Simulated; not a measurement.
# Ta2Sn: a trial structure relaxed, part 3 of 3

Where does this trial cell of Ta2Sn go when cell and atoms are let free?

DFT PBE, scalar-relativistic, plane waves, PAW. The steps go on from the part before.

**4. Relaxation on the finer mesh**

The end of the coarse run is made exact in the group found at a tolerance of 0.06 Å and reduced to its primitive cell.

File input.yaml:

```yaml
crystal:
  lattice:
    - [5.8721823931, 0.0, 0.0]
    - [0.0, 5.8721823931, 0.0]
    - [0.0, 0.0, 5.8721823931]
  atoms:
    - { symbol: Ta, position: [0.25, 0.25, 0.75] }
    - { symbol: Ta, position: [0.75, 0.25, 0.25] }
    - { symbol: Ta, position: [0.25, 0.75, 0.25] }
    - { symbol: Ta, position: [0.75, 0.75, 0.75] }
    - { symbol: Sn, position: [0.0, 0.0, 0.0] }
    - { symbol: Sn, position: [0.5, 0.5, 0.5] }
basis:
  ecutwfc: 420
kpoints:
  mp_grid: { grid: [6, 6, 6] }
hamiltonian:
  xc: pbe
scf:
  occupations: { method: gaussian, width: 0.1 }
output:
  forces: true
  stress: true
  eigenvalues: true
relax:
  adjacent_minimum: "off"
  f_tol: 0.01
  max_steps: 80
  cell: { stress_tol: 0.05 }
```

Started as:

```
$ dft run input.yaml --threads 1 --pin off --max-ram 2560MiB --backend cpu --events-out ev --progress --plain --runs-dir out
```

Log, shortened:

```text
Warning: RAYON_NUM_THREADS=1 ignored (pool sized by the plan → 1); use --threads N
[...]
Pseudopotentials: kind: paw
Pseudopotential: Ta, paw, valence charge 13, recommended cutoff 420 eV (normal), Ta.paw
Pseudopotential: Sn, paw, valence charge 14, recommended cutoff 420 eV (normal), Sn.paw
Functional definition: PBE
[...]
Crystal: 6 atoms, lattice volume = 202.488 Å³
[...]
  F+E_penalty+E_count = -51757.67803306 eV   max|allowed force component| = 7.710e-19 eV/Å   (the final SCF, on the basis selected at the relaxed cell)
  cell:  # Å, volume = 202.4877 Å³
    - [5.8721823931, 0.0, 0.0]
    - [0.0, 5.8721823931, 0.0]
    - [0.0, 0.0, 5.8721823931]
  atoms:
    - { symbol: Ta, position: [0.25, 0.25, 0.75] }
    - { symbol: Ta, position: [0.75, 0.25, 0.25] }
    - { symbol: Ta, position: [0.25, 0.75, 0.25] }
    - { symbol: Ta, position: [0.75, 0.75, 0.75] }
    - { symbol: Sn, position: [0.0, 0.0, 0.0] }
    - { symbol: Sn, position: [0.5, 0.5, 0.5] }
```

Wall time 44 s (1 thread of Intel Xeon at 2.50GHz (Skylake/Cascade Lake), shared host); peak memory 0.53 GiB.

Step by step:

| step | E - E(step 1) (eV/cell) | largest force component (eV/Å) | pressure (GPa) | volume (Å³) |
| --- | --- | --- | --- | --- |
| 1 | 0.0000 | 0.0000 | 0.03 | 202.49 |
| 2 | 0.0000 | 0.0000 | 0.03 | 202.49 |

Step 1 is the start. Step 2 repeats the geometry before it on a plane-wave basis chosen anew for that cell, so its energy need not be comparable with the rows above.

|  | before | after | change |
| --- | --- | --- | --- |
| a (Å) | 5.872 | 5.872 | 0.0 % |
| b (Å) | 5.872 | 5.872 | 0.0 % |
| c (Å) | 5.872 | 5.872 | 0.0 % |
| volume (Å³/atom) | 33.75 | 33.75 | 0.0 % |
| shortest distance (Å) | 2.543 | 2.543 | 0.0 % |
| space group (0.01 Å) | Pn-3m | Pn-3m | same |

Forces and stress were held to the start's 48 operations: a distortion of lower symmetry was not tested.

**5. Changing settings: ecutwfc 600 eV**

Edit input.yaml of step 4 so:

```diff
@@ -13,3 +13,3 @@
 basis:
-  ecutwfc: 420
+  ecutwfc: "600 eV"
 kpoints:
@@ -22,8 +22,3 @@
   forces: true
+  eigenvalues: true
   stress: true
-  eigenvalues: true
-relax:
-  adjacent_minimum: "off"
-  f_tol: 0.01
-  max_steps: 80
-  cell: { stress_tol: 0.05 }
```

Started as:

```
$ dft run input.yaml --threads 1 --pin off --max-ram 2560MiB --backend cpu --events-out ev --progress --plain --runs-dir out
```

Log, shortened:

```text
Warning: RAYON_NUM_THREADS=1 ignored (pool sized by the plan → 1); use --threads N
[...]
[... 4 set-up lines as earlier in the session ...]
[...]
Crystal: 6 atoms, lattice volume = 202.488 Å³
[...]
  atom   3  Ta     0.00000000    -0.00000000     0.00000000
  atom   4  Ta     0.00000000    -0.00000000     0.00000000
  atom   5  Sn    -0.00000000    -0.00000000    -0.00000000
  atom   6  Sn     0.00000000    -0.00000000    -0.00000000
[...]
--- Stress (GPa, compression-positive) ---
        0.020303      -0.000000       0.000000
       -0.000000       0.020303       0.000000
        0.000000       0.000000       0.020303
  P = ⅓ Tr σ = 0.0203 GPa (0.203 kbar)
--- Band table (eV; the first three rows and the last of 20) ---
[...]
```

Wall time 36 s (1 thread of Intel Xeon at 2.50GHz (Skylake/Cascade Lake), shared host); peak memory 0.64 GiB.

| run | ending | energy change | pressure (GPa) | gap (eV) | force (eV/Å) | cycles | time |
| --- | --- | --- | --- | --- | --- | --- | --- |
| step 4 | converged | 0 | 0.0 | 0.00 | 0.00 | - | 44 s |
| variant | converged | -1.1 meV/atom | 0.0 | 0.00 | 0.00 | 7 | 36 s |

Changing the cutoff moves the energy by -1.1 meV/atom. More plane waves (600 against 420 eV) lower the energy, so the reference carries at least that much basis error.

**6. Outcome**

What follows sums up all 3 parts. Changes of volume or cell count from the first structure of part 1.

```
                              quantity                                                                      value
symmetry at the end (tolerance 0.05 Å)                                                space group Pn-3m (No. 224)
                     conventional cell  a = 5.872 Å, b = 5.872 Å, c = 5.872 Å, α = 90.00°, β = 90.00°, γ = 90.00°
                                volume                                                              33.75 Å³/atom
     energy over the elements, grey Sn                                                              +3.30 eV/atom
                       gap on the mesh                                                               none (metal)
```

The space group Pn-3m (No. 224) is kept, and the volume per atom grows by 52.6 % from the first guess. With a positive formation energy it can't be a ground state. No finished test with a distortion of lower symmetry is shown, so the end may be a saddle point. Spin-orbit coupling is left out for Ta.
